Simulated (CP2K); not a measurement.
**SrMg under changes of volume**

One of the cells (29.659 Å³/atom); the others are scaled copies at fixed shape and fractional positions:

```xyz
2
Lattice="3.9000 0.0000 0.0000 0.0000 3.9000 0.0000 0.0000 0.0000 3.9000" Properties=species:S:1:pos:R:3 pbc="T T T"
Sr    1.9500    1.9500    1.9500
Mg    0.0000    0.0000    0.0000
```

| Item | Value |
| --- | --- |
| Program | CP2K 2026.2 |
| Functional | PBEsol |
| Potentials or basis | POTENTIAL_UZH Sr GTH-PBE-q10, Mg GTH-PBE-q10; TZVP-MOLOPT-PBE-GTH basis |
| Density cutoff | 19048 eV |
| k mesh | 7 × 7 × 7 |
| Occupations | fermi-dirac, width 0.05 eV |
| Spin | no spin polarisation |

```tsv
volume (Å³/atom)	energy over the lowest point (meV/atom)	pressure (GPa)
27.880	132.23	8.4
28.473	?	?
29.066	76.23	6.7
29.659	52.96	5.8
30.253	32.64	5.1
30.846	15.05	4.4
31.439	0.00	3.7
```

What does the run at 28.473 Å³/atom give?

Energy over the lowest point 102.59 meV/atom; pressure 7.5 GPa.

Worked out: A Birch-Murnaghan fit of order 3 (a polynomial in V^(-2/3)) to the other rows has no minimum within the range. It gives 102.56 meV/atom at 28.473 Å³/atom, against the run's 102.59, and -dE/dV = 7.6 GPa, against 7.5.

Energies are extrapolated to zero smearing.

Caveats: the potentials were made for another functional, which shifts forces and pressure; the basis of atomic orbitals isn't converged, which shifts pressures, moduli and gaps.

Time and hardware: 7 timed runs behind this (PBEsol single point; inputs of 2 atoms) needed 28 to 35 s of wall time each (median 31 s), on one thread of Arm Neoverse V1. Launch command: `OMP_NUM_THREADS=1 cp2k.psmp -i srmg_eos.inp -o srmg_eos.out`. The hosts were shared, so the times are rough.
